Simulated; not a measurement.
# TiSi2: a jump of Ru, part 2 of 3

How high is the barrier in TiSi2 when Ru trades places with a neighbouring Ti vacancy? Supercell of 24 sites; relaxed ends, then a climbing-image band.

DFT PBE, scalar-relativistic, plane waves, PAW. Earlier steps stand in the parts before.

### 5 The log goes on: Ru after trading places with the vacancy, charge +0, atoms relaxed

Output, continued:

```text
SCF iter   5: F=-31058.607339 eV  HF=-31058.607339 eV  |F-HF|=1.62e-8  |Δ(HF+E_count)|=   2.69e-8  Δρ=2.97e-6  dr2=3.45e-8  ethr=3.05e-10  ⟨swp⟩=2.1  Hψ=5280  notcnv=0  defer=77
SCF iter   6: F=-31058.607339 eV  HF=-31058.607339 eV  |F-HF|=4.80e-10  |Δ(HF+E_count)|=   2.82e-9  Δρ=8.88e-7  dr2=4.34e-9  ethr=2.27e-11  ⟨swp⟩=12.7  Hψ=25177  notcnv=0
SCF 6 converged in 6 iterations: F = -31058.607339 eV  dr2 = 4.34e-9
relax step   6: F+E_penalty+E_count = -31058.60733933 eV  Δ(F+E_penalty+E_count) = -1.003e-3 eV  max|allowed force component| = 1.137e-2 eV/Å  Δτ_max = 0.0158 Å  (6 SCF iters, accepted)
SCF converged after 6 iterations
Free energy (F): -31058.607339 eV
Harris-Foulkes:  -31058.607339 eV  (|F-HF|=4.80e-10)
Internal energy: -31058.555095 eV  (E = F + TS)
E sigma→0 (E₀):  -31058.581217 eV
Entropy (-TS):   -0.052244 eV (-2.271 meV/atom)
Fermi energy:    12.089174 eV
--- Per-component energies (eV) ---
  E_band       = -891.887425
  E_kinetic    = 2824.975181
  E_local      = -9053.709139  (includes V_loc(G=0)·N_el)
  E_nonlocal   = 798.872632
  E_hartree    = 3785.415641
  E_xc         = -1677.025669
  E_vxc        = -1744.550850  (∫ρ·V_xc dr)
  E_paw        = -17950.419716  (= ΣΔE_a)
  E_vpaw       = -1288.306826  (= ΣTr[D̂ρ^β])
  E_aug_tail   = 0.000681  (compensation charges beyond the density's cutoff)
  E_ewald      = -9786.664706
  E_smearing   = -0.052244  (= −TS)
  E_closure    = 0.000000  (closes the sum)
  Σ components = -31058.607339   (vs F -31058.607339, Δ=0.00e0)
--- Forces (eV/Å), atoms counted from 1 ---
  atom   1  Ru    -0.00442240     0.00806476    -0.01136731
  atom   2  Ti     0.00072352     0.00476264    -0.00456846
  atom   3  Ti    -0.00286048     0.00745804     0.00700568
  atom   4  Ti     0.00006955     0.00514223    -0.00209364
  atom   5  Ti    -0.00275296    -0.00278443     0.00627295
  atom   6  Ti     0.00524673     0.00284981     0.00605124
  atom   7  Ti    -0.00050058     0.01066603    -0.00048281
  atom   8  Si     0.00784684     0.00478870    -0.00409627
  atom   9  Si    -0.00236759     0.00209206    -0.00021313
  atom  10  Si    -0.00826927     0.00400859    -0.00055447
  atom  11  Si     0.00350735     0.00094362     0.00298240
  atom  12  Si     0.00041813     0.00375025     0.00153286
  atom  13  Si    -0.00292217    -0.00768834    -0.00336422
  atom  14  Si     0.00049133    -0.00867354     0.00468716
  atom  15  Si     0.00589056    -0.00683733    -0.00287354
  atom  16  Si    -0.00429197    -0.00155097    -0.00460192
  atom  17  Si    -0.00514744    -0.00394509    -0.00749227
  atom  18  Si    -0.00038820    -0.00196149     0.00276179
  atom  19  Si    -0.00286542    -0.00109300    -0.00292301
  atom  20  Si     0.00513854    -0.00967481     0.00250077
  atom  21  Si    -0.00080608     0.00092883     0.00155789
  atom  22  Si     0.00412818    -0.00697635     0.00562111
  atom  23  Si     0.00412874    -0.00428129     0.00368881
  max |Σ_I F_I| component: 3.16e-5 eV/Å
--- Band table (eV; the first three rows and the last of 36) ---
  k-point 0: bands = ["-60.8584", "-44.7445", "-44.7405", "-44.7281", "-44.6700", "-44.6102", "-44.4888", "-30.9208", "-30.9010", "-30.8753", "-21.1005", "-21.0921", "-21.0806", "-21.0767", "-21.0630", "-21.0465", "-21.0274", "-21.0193", "-21.0084", "-20.9926", "-20.9631", "-20.9608", "-20.9430", "-20.9423", "-20.9018", "-20.8616", "-20.8301", "-20.7797", "-0.7612", "1.5995", "1.6056", "2.3190", "2.6989", "2.7640", "2.8243", "2.8944", "2.9845", "3.6698", "3.7157", "3.7866", "3.8498", "3.9203", "5.8343", "7.2845", "7.4103", "7.6354", "7.7238", "7.7975", "8.0668", "8.3363", "8.3586", "8.5307", "8.6614", "8.7209", "8.7905", "8.9864", "9.0662", "9.2229", "9.3144", "9.4818", "9.5366", "9.7682", "9.8381", "9.8885", "9.9090", "9.9544", "10.1026", "10.1126", "10.2969", "10.3739", "10.6357", "10.6670", "11.0678", "11.4008", "11.5009", "11.9163", "12.2357", "12.3657", "12.5870", "12.9605", "13.0347", "13.2065", "13.4123", "13.5165", "13.5682", "13.6264", "13.7372", "13.7968", "13.8550", "13.9095", "13.9685", "13.9946", "14.0686", "14.1456", "14.2371", "14.3308", "14.3425", "14.4595", "14.5509"]
[... 3 lines left out ...]
--- Relaxed structure (6 steps of the walk, 6 accepted, 0 SCFs on fresh bases) ---
  F+E_penalty+E_count = -31058.60733933 eV   max|allowed force component| = 1.137e-2 eV/Å
  atoms:
    - { symbol: Ru, position: [0.5157522709348266, 1.2359513373697208, -0.053683060514698844] }
    - { symbol: Ti, position: [0.45700908406547025, 0.7929158372114068, 0.0490967970227027] }
    - { symbol: Ti, position: [0.20509688053642217, 0.7985067672157599, 0.5485589394651609] }
    - { symbol: Ti, position: [0.7005564291369808, 0.7970487325501437, 0.5524933767324527] }
    - { symbol: Ti, position: [0.29460389010134774, 0.20886453352683187, 0.4512857791176354] }
    - { symbol: Ti, position: [0.8068076015687894, 0.20520245098642198, 0.43983536438300486] }
    - { symbol: Ti, position: [0.06069363929219207, 0.20658980200680951, 0.9488016790787946] }
    - { symbol: Si, position: [0.21979355094272274, 0.0997291329237129, 0.22525071713132022] }
    - { symbol: Si, position: [0.7058953012999031, 0.11834840391648793, 0.20553202523539932] }
    - { symbol: Si, position: [0.46768746612470474, 0.10969461018300458, 0.720681017213019] }
    - { symbol: Si, position: [0.9418061347396567, 0.11952567624235816, 0.7352587233159058] }
    - { symbol: Si, position: [0.043251228909873096, 0.8776516973403135, 0.26347679849835615] }
    - { symbol: Si, position: [0.5769842654326037, 0.8547941467188886, 0.2713184652950744] }
    - { symbol: Si, position: [0.27890016590071753, 0.8813212637815846, 0.793224599742454] }
    - { symbol: Si, position: [0.8097677924637047, 0.8614115080488925, 0.794962768296986] }
    - { symbol: Si, position: [0.43955786850951517, 0.49495613951183853, 0.37582696366305846] }
    - { symbol: Si, position: [0.9347441213655108, 0.5027240682020311, 0.3778092691144633] }
    - { symbol: Si, position: [0.6900662017405155, 0.4926542242408519, 0.878842966797034] }
    - { symbol: Si, position: [0.1749626855537687, 0.5196239787186885, 0.8749975395083179] }
    - { symbol: Si, position: [0.8114919435677985, 0.5032540798637826, 0.12540577333488476] }
    - { symbol: Si, position: [0.29002557757135905, 0.5244305832065218, 0.1221980670914409] }
    - { symbol: Si, position: [0.06243037256526818, 0.4992305266225583, 0.6251353974661804] }
    - { symbol: Si, position: [0.5597297388763525, 0.5019326031113912, 0.6220995071110516] }
```

Run time: 6.1 min. Hardware: 4 threads of Intel Xeon at 2.50GHz (Skylake/Cascade Lake), shared host; peak memory 1.7 GiB.

The steps of the relaxation:

```tsv
step	energy from step 1 (eV/cell)	largest force component (eV/Å)
1	0.0000	0.7846
2	-0.4305	0.3341
3	-0.4957	0.1254
4	-0.5111	0.0993
5	-0.5163	0.0339
6	-0.5173	0.0114
```

Step 1 is the start.

The largest move, 0.24 Å, is shared by several atoms, Ru1 among them.

The maps below use the cell's axes, with the origin moved to put the defect at the centre.

Density in a lattice plane of the grid's cell (edges 7.16 and 7.87 Å, at 0.496 of the third edge), which holds Ru and Ti.

Values in e/Å³, 12 rows by 10 columns:
```
 0.23  0.24  0.22  0.21  0.21  0.28  0.29  0.22  0.20  0.20
 0.40  0.35  0.40  0.25  0.23  0.36  0.42  0.36  0.23  0.26
 0.39  0.33  0.40  0.32  0.24  0.34  0.28  0.38  0.32  0.24
 0.25  0.34  0.36  0.40  0.54  0.40  0.38  0.37  0.35  0.23
 1.94  0.32  0.21  0.40  4.08  4.51  0.47  0.24  0.24  0.58
 9.46  4.36  0.17  0.24  3.69 10.01  2.47  0.21  0.16  0.63
 2.73  4.77  0.28  0.18  0.39  3.16  1.79  0.24  0.17  0.20
 0.19  0.31  0.20  0.18  0.18  0.23  0.27  0.16  0.14  0.15
 0.13  0.19  0.21  0.19  0.19  0.16  0.16  0.14  0.10  0.09
 0.08  0.19  0.30  0.27  0.62  0.41  0.26  0.24  0.13  0.06
 0.05  0.13  0.28  0.30  0.76  1.58  0.35  0.34  0.21  0.07
 0.08  0.11  0.19  0.24  0.23  0.42  0.26  0.25  0.23  0.12
```
Columns run along the first of these edges and rows up along the second, over one cell in 10 and 12 even steps from the bottom left corner. Atoms in the plane (fractional): Ru at (0.49, 0.51), Ti at (0.03, 0.48).

ELF in the same plane.

Values, 12 rows by 10 columns:
```
0.56 0.63 0.50 0.42 0.42 0.53 0.53 0.40 0.38 0.38
0.76 0.54 0.77 0.47 0.40 0.71 0.69 0.68 0.39 0.51
0.78 0.44 0.57 0.57 0.37 0.63 0.33 0.56 0.63 0.44
0.34 0.69 0.66 0.45 0.26 0.35 0.68 0.61 0.74 0.24
0.48 0.17 0.45 0.29 0.62 0.62 0.31 0.49 0.44 0.23
0.14 0.57 0.09 0.27 0.61 0.21 0.53 0.23 0.22 0.19
0.58 0.62 0.09 0.33 0.21 0.58 0.48 0.22 0.36 0.16
0.18 0.12 0.15 0.39 0.36 0.22 0.20 0.22 0.33 0.38
0.36 0.49 0.51 0.30 0.17 0.25 0.35 0.31 0.21 0.22
0.19 0.57 0.74 0.32 0.26 0.17 0.53 0.66 0.37 0.11
0.06 0.34 0.71 0.55 0.30 0.46 0.28 0.81 0.62 0.16
0.16 0.21 0.44 0.55 0.19 0.17 0.13 0.56 0.58 0.25
```
Columns run along the first of these edges and rows up along the second, over one cell in 10 and 12 even steps from the bottom left corner. Atoms in the plane (fractional): Ru at (0.49, 0.51), Ti at (0.03, 0.48).

Both are smooth fields of the valence electrons: close to the nuclei they are not physical.

Outside the cores ELF peaks at 0.85 beside Si, off the lines to its neighbours, 0.9 Å from Si; 0.82 on the Si–Ti line, 1.0 Å from Si.

### 6 Changing settings: hubbard.sites [{species: Ti, l: d, u_eff: 6.0}], hubbard.double_counting fll, mixing.algorithm anderson, mixing.beta 0.05, mixing.ndim 8

input.yaml reads:

```yaml
crystal:
  lattice:
    - [0.0, 0.0, 7.1584442797]
    - [1.7738039272, -6.7803428745, 3.5792221399]
    - [7.0952157089, 0.0, 3.5792221399]
  atoms:
    - { symbol: Ru, position: [0.5157522709, 1.2359513374, -0.0536830605] }
    - { symbol: Ti, position: [0.4570090841, 0.7929158372, 0.049096797] }
    - { symbol: Ti, position: [0.2050968805, 0.7985067672, 0.5485589395] }
    - { symbol: Ti, position: [0.7005564291, 0.7970487326, 0.5524933767] }
    - { symbol: Ti, position: [0.2946038901, 0.2088645335, 0.4512857791] }
    - { symbol: Ti, position: [0.8068076016, 0.205202451, 0.4398353644] }
    - { symbol: Ti, position: [0.0606936393, 0.206589802, 0.9488016791] }
    - { symbol: Si, position: [0.2197935509, 0.0997291329, 0.2252507171] }
    - { symbol: Si, position: [0.7058953013, 0.1183484039, 0.2055320252] }
    - { symbol: Si, position: [0.4676874661, 0.1096946102, 0.7206810172] }
    - { symbol: Si, position: [0.9418061347, 0.1195256762, 0.7352587233] }
    - { symbol: Si, position: [0.0432512289, 0.8776516973, 0.2634767985] }
    - { symbol: Si, position: [0.5769842654, 0.8547941467, 0.2713184653] }
    - { symbol: Si, position: [0.2789001659, 0.8813212638, 0.7932245997] }
    - { symbol: Si, position: [0.8097677925, 0.861411508, 0.7949627683] }
    - { symbol: Si, position: [0.4395578685, 0.4949561395, 0.3758269637] }
    - { symbol: Si, position: [0.9347441214, 0.5027240682, 0.3778092691] }
    - { symbol: Si, position: [0.6900662017, 0.4926542242, 0.8788429668] }
    - { symbol: Si, position: [0.1749626856, 0.5196239787, 0.8749975395] }
    - { symbol: Si, position: [0.8114919436, 0.5032540799, 0.1254057733] }
    - { symbol: Si, position: [0.2900255776, 0.5244305832, 0.1221980671] }
    - { symbol: Si, position: [0.0624303726, 0.4992305266, 0.6251353975] }
    - { symbol: Si, position: [0.5597297389, 0.5019326031, 0.6220995071] }
basis:
  ecutwfc: 420
  xc_grid: 2
kpoints:
  mp_grid: { grid: [4, 4, 4], shift: [0.0, 0.0, 0.0] }
hamiltonian:
  xc: pbe
  hubbard: { sites: [{ species: Ti, l: d, u_eff: 6.0 }], double_counting: fll }
scf:
  occupations: { method: gaussian, width: 0.1 }
  mixing: { algorithm: anderson, beta: 0.05, ndim: 8 }
output:
  forces: true
  eigenvalues: true
```

The run is started by

```console
$ dft run input.yaml --threads 4 --pin off --max-ram 10240MiB --backend cpu --events-out ev --progress --plain --runs-dir out
```

The program printed, cut to the lines that bear on the results:

```text
Warning: RAYON_NUM_THREADS=4 ignored (pool sized by the plan → 4); use --threads N
Ru: projections on atomic orbitals take those of the free atom [Ar 3d10] 4s2 4p6 4d7 5s1, of charge +0.00 (hamiltonian.pseudopotentials.projection_atoms); the dataset's partial waves leave at most 8.1e-6 of an orbital's norm unspanned inside its sphere
[...]
  atom   1  Ru    -0.17880634    -0.12274815     0.42204498
  atom   2  Ti     0.07292231     0.13921018     0.32101262
  atom   3  Ti     0.12567639    -0.08988689     0.02664207
  atom   4  Ti    -0.12556422    -0.07232561     0.10189515
  atom   5  Ti    -0.42166695     0.32108346    -0.02552278
  atom   6  Ti     0.29603621     0.45643713     0.00016555
  atom   7  Ti     0.05387272     0.21920104    -0.17613792
  atom   8  Si     0.05054550    -0.26132109     0.02134263
[...]
--- Band table (eV; the first three rows and the last of 36) ---
[...]
Occupation matrices written to <dir>
```

It took 4.5 min on 4 threads of Intel Xeon at 2.50GHz (Skylake/Cascade Lake), shared host; peak memory 2.1 GiB.

```tsv
run	ending	energy change	gap (eV)	force (eV/Å)	cycles	time
step 4	converged	0	0.00	0.01	-	6.1 min
variant	converged	+1.63 eV/atom (Hubbard term changed: no physical gain or loss)	0.00	0.54	55	4.5 min
```

Changing the Hubbard U, double counting of the Hubbard term and mixing moves the energy by +1.63 eV/atom, and the largest force goes from 0.01 to 0.54 eV/Å. Mixing only sets the path, so the shift comes from the other change. The U term adds an energy of its own, so the shift says nothing about which run is better.

### 7 The band, a jump of 3.80 Å

The two ends are the relaxed cells above.

input.yaml reads:

```yaml
crystal:
  lattice:
    - [0.0, 0.0, 7.1584442797]
    - [1.7738039272, -6.7803428745, 3.5792221399]
    - [7.0952157089, 0.0, 3.5792221399]
  atoms:
    - { symbol: Ru, position: [0.9842475687, 0.7640486633, 0.0536831034] }
    - { symbol: Ti, position: [0.4393063687, 0.7934102151, 0.0511983117] }
    - { symbol: Ti, position: [0.2053961301, 0.7911354454, 0.5487142118] }
    - { symbol: Ti, position: [0.693192422, 0.7947975304, 0.5601646398] }
    - { symbol: Ti, position: [0.2949031478, 0.2014932329, 0.4514410476] }
    - { symbol: Ti, position: [0.7994436043, 0.2029512602, 0.4475066246] }
    - { symbol: Ti, position: [0.0429909433, 0.2070841572, 0.9509031964] }
    - { symbol: Si, position: [0.2210998594, 0.1186787802, 0.2067753805] }
    - { symbol: Si, position: [0.690232219, 0.1385885036, 0.2050372239] }
    - { symbol: Si, position: [0.4567488051, 0.1223483273, 0.7365231874] }
    - { symbol: Si, position: [0.9230157626, 0.1452058323, 0.7286815389] }
    - { symbol: Si, position: [0.0323125406, 0.8903054024, 0.2793189654] }
    - { symbol: Si, position: [0.5581938248, 0.8804743509, 0.2647413103] }
    - { symbol: Si, position: [0.2802064269, 0.9002708651, 0.7747493054] }
    - { symbol: Si, position: [0.7941047133, 0.8816515952, 0.7944679455] }
    - { symbol: Si, position: [0.4375696491, 0.500769464, 0.3748645839] }
    - { symbol: Si, position: [0.9402702566, 0.4980673757, 0.3779004997] }
    - { symbol: Si, position: [0.6885080366, 0.4967459068, 0.8745942417] }
    - { symbol: Si, position: [0.2099744144, 0.4755694204, 0.8778019445] }
    - { symbol: Si, position: [0.8099337986, 0.5073457528, 0.1211570333] }
    - { symbol: Si, position: [0.3250372786, 0.4803760471, 0.1250024573] }
    - { symbol: Si, position: [0.0604421302, 0.5050438524, 0.6241730357] }
    - { symbol: Si, position: [0.5652558881, 0.4972759157, 0.6221907373] }
basis:
  ecutwfc: 420
  xc_grid: 2
kpoints:
  mp_grid: { grid: [4, 4, 4], shift: [0.0, 0.0, 0.0] }
hamiltonian:
  xc: pbe
scf:
  occupations: { method: gaussian, width: 0.1 }
output:
  forces: true
neb:
  images: 5
  f_tol: 0.05
  max_iterations: 70
  order_check: false
  final_atoms:
    - { symbol: Ru, position: [0.5157522709, 1.2359513374, -0.0536830605] }
    - { symbol: Ti, position: [0.4570090841, 0.7929158372, 0.049096797] }
    - { symbol: Ti, position: [0.2050968805, 0.7985067672, 0.5485589395] }
    - { symbol: Ti, position: [0.7005564291, 0.7970487326, 0.5524933767] }
    - { symbol: Ti, position: [0.2946038901, 0.2088645335, 0.4512857791] }
    - { symbol: Ti, position: [0.8068076016, 0.205202451, 0.4398353644] }
    - { symbol: Ti, position: [0.0606936393, 0.206589802, 0.9488016791] }
    - { symbol: Si, position: [0.2197935509, 0.0997291329, 0.2252507171] }
    - { symbol: Si, position: [0.7058953013, 0.1183484039, 0.2055320252] }
    - { symbol: Si, position: [0.4676874661, 0.1096946102, 0.7206810172] }
    - { symbol: Si, position: [0.9418061347, 0.1195256762, 0.7352587233] }
    - { symbol: Si, position: [0.0432512289, 0.8776516973, 0.2634767985] }
    - { symbol: Si, position: [0.5769842654, 0.8547941467, 0.2713184653] }
    - { symbol: Si, position: [0.2789001659, 0.8813212638, 0.7932245997] }
    - { symbol: Si, position: [0.8097677925, 0.861411508, 0.7949627683] }
    - { symbol: Si, position: [0.4395578685, 0.4949561395, 0.3758269637] }
    - { symbol: Si, position: [0.9347441214, 0.5027240682, 0.3778092691] }
    - { symbol: Si, position: [0.6900662017, 0.4926542242, 0.8788429668] }
    - { symbol: Si, position: [0.1749626856, 0.5196239787, 0.8749975395] }
    - { symbol: Si, position: [0.8114919436, 0.5032540799, 0.1254057733] }
    - { symbol: Si, position: [0.2900255776, 0.5244305832, 0.1221980671] }
    - { symbol: Si, position: [0.0624303726, 0.4992305266, 0.6251353975] }
    - { symbol: Si, position: [0.5597297389, 0.5019326031, 0.6220995071] }
```

The run is started by

```console
$ dft run input.yaml --threads 4 --pin off --max-ram 10240MiB --backend cpu --events-out ev --progress --plain --runs-dir out
```

The program printed, cut to the lines that bear on the results:

```text
Warning: neb: disabling space-group detection — the band's intermediate images generally break the endpoint symmetry, so no spatial operation reduces the k-mesh or symmetrises the density, except that a semilocal band can use its path's symmetry ahead of convergence; time reversal is [...]
Warning: RAYON_NUM_THREADS=4 ignored (pool sized by the plan → 4); use --threads N
[...]
Pseudopotentials: kind: paw
Pseudopotential: Ru, paw, valence charge 16, recommended cutoff 420 eV (normal), Ru.paw
Pseudopotential: Ti, paw, valence charge 12, recommended cutoff 420 eV (normal), Ti.paw
[...]
SCF iter   1: F=—  HF=-31058.622052 eV  |F-HF|=—  |Δ(HF+E_count)|=         —  Δρ=6.02e-3  dr2=2.27e-1  ethr=1.77e-3  ⟨swp⟩=7.3  Hψ=15697  notcnv=0
[...]
NSCF: frozen V_eff on 36 k-points
NEB image 6
[...]
NSCF: frozen V_eff on 36 k-points
NEB end point (image 0): max|allowed force component| = 1.138e-2 eV/Å (the criterion of neb.relax_end_points is 1.000e-2)
NEB end point (image 6): max|allowed force component| = 1.138e-2 eV/Å (the criterion of neb.relax_end_points is 1.000e-2)
NEB image 1
[...]
NEB image 2
[...]
NEB image 3
[...]
NEB image 4
[...]
NEB image 5
[...]
SCF iter   7: F=—  HF=-31057.784141 eV  |F-HF|=—  |Δ(HF+E_count)|=   7.15e-7  Δρ=4.97e-6  dr2=1.86e-7  ethr=9.25e-10  ⟨swp⟩=2.0  Hψ=4984  notcnv=0  defer=3
```

### 8 The output, continued: climbing-image band for the jump of Ru by 3.80 Å

The log, continued, cut to the lines that bear on the results:

```text
SCF iter   8: F=-31057.784142 eV  HF=-31057.784142 eV  |F-HF|=2.18e-9  |Δ(HF+E_count)|=   8.06e-8  Δρ=1.69e-6  dr2=2.31e-8  ethr=6.58e-11  ⟨swp⟩=4.0  Hψ=10963  notcnv=0
[...]
NEB iter   1: max|band force component| = 4.532e0 eV/Å  barrier→ = 5.7716 eV  barrier← = 5.7716 eV  Δτ_max = 0.2000 Å  (53 SCF iters)
[...]
NEB iter   6: max|band force component| = 3.346e-2 eV/Å  barrier→ = 3.3146 eV  barrier← = 3.3146 eV  CI = image 3  Δτ_max = 0.0203 Å  (30 SCF iters)
[...]
NEB iter   7: max|band force component| = 8.514e-2 eV/Å  barrier→ = 3.3135 eV  barrier← = 3.3135 eV  CI = image 3  Δτ_max = 0.0236 Å  (6 SCF iters)
NEB image 1
[...]
SCF iter   2: F=—  HF=-31058.078864 eV  |F-HF|=—  |Δ(HF+E_count)|=   3.32e-4  Δρ=4.32e-4  dr2=6.98e-4  ethr=1.33e-6  ⟨swp⟩=1.0  Hψ=3564  notcnv=0
```

### 9 The log goes on: climbing-image band for the jump of Ru by 3.80 Å

The log, continued, cut to the lines that bear on the results:

```text
SCF iter   3: F=—  HF=-31058.078737 eV  |F-HF|=—  |Δ(HF+E_count)|=   1.27e-4  Δρ=6.05e-5  dr2=1.31e-5  ethr=4.59e-7  ⟨swp⟩=2.1  Hψ=6059  notcnv=0
[...]
NEB image 2
[...]
NEB image 3
[...]
NEB image 4
[...]
NEB image 5
[...]
SCF iter   6: F=-31058.078902 eV  HF=-31058.078902 eV  |F-HF|=2.07e-9  |Δ(HF+E_count)|=   2.91e-9  Δρ=1.27e-6  dr2=6.29e-9  ethr=3.84e-11  ⟨swp⟩=2.3  Hψ=12031  notcnv=0
[...]
NEB image 1
NSCF: frozen V_eff on 36 k-points
[...]
    - { symbol: Si, position: [0.19491127081901904, 0.4951097712863474, 0.8765561478700761] }
    - { symbol: Si, position: [0.8128156902735628, 0.5048810349683509, 0.12420752525713799] }
    - { symbol: Si, position: [0.30508873003047277, 0.5048902291580577, 0.12344385047337827] }
    - { symbol: Si, position: [0.061142445789457156, 0.5003987906757849, 0.6242198067474648] }
    - { symbol: Si, position: [0.5641914858168364, 0.48993261958953754, 0.6289046207912143] }
```

It took 49 min on 4 threads of Intel Xeon at 2.50GHz (Skylake/Cascade Lake), shared host; peak memory 4.9 GiB.

[end of part 2 of 3]
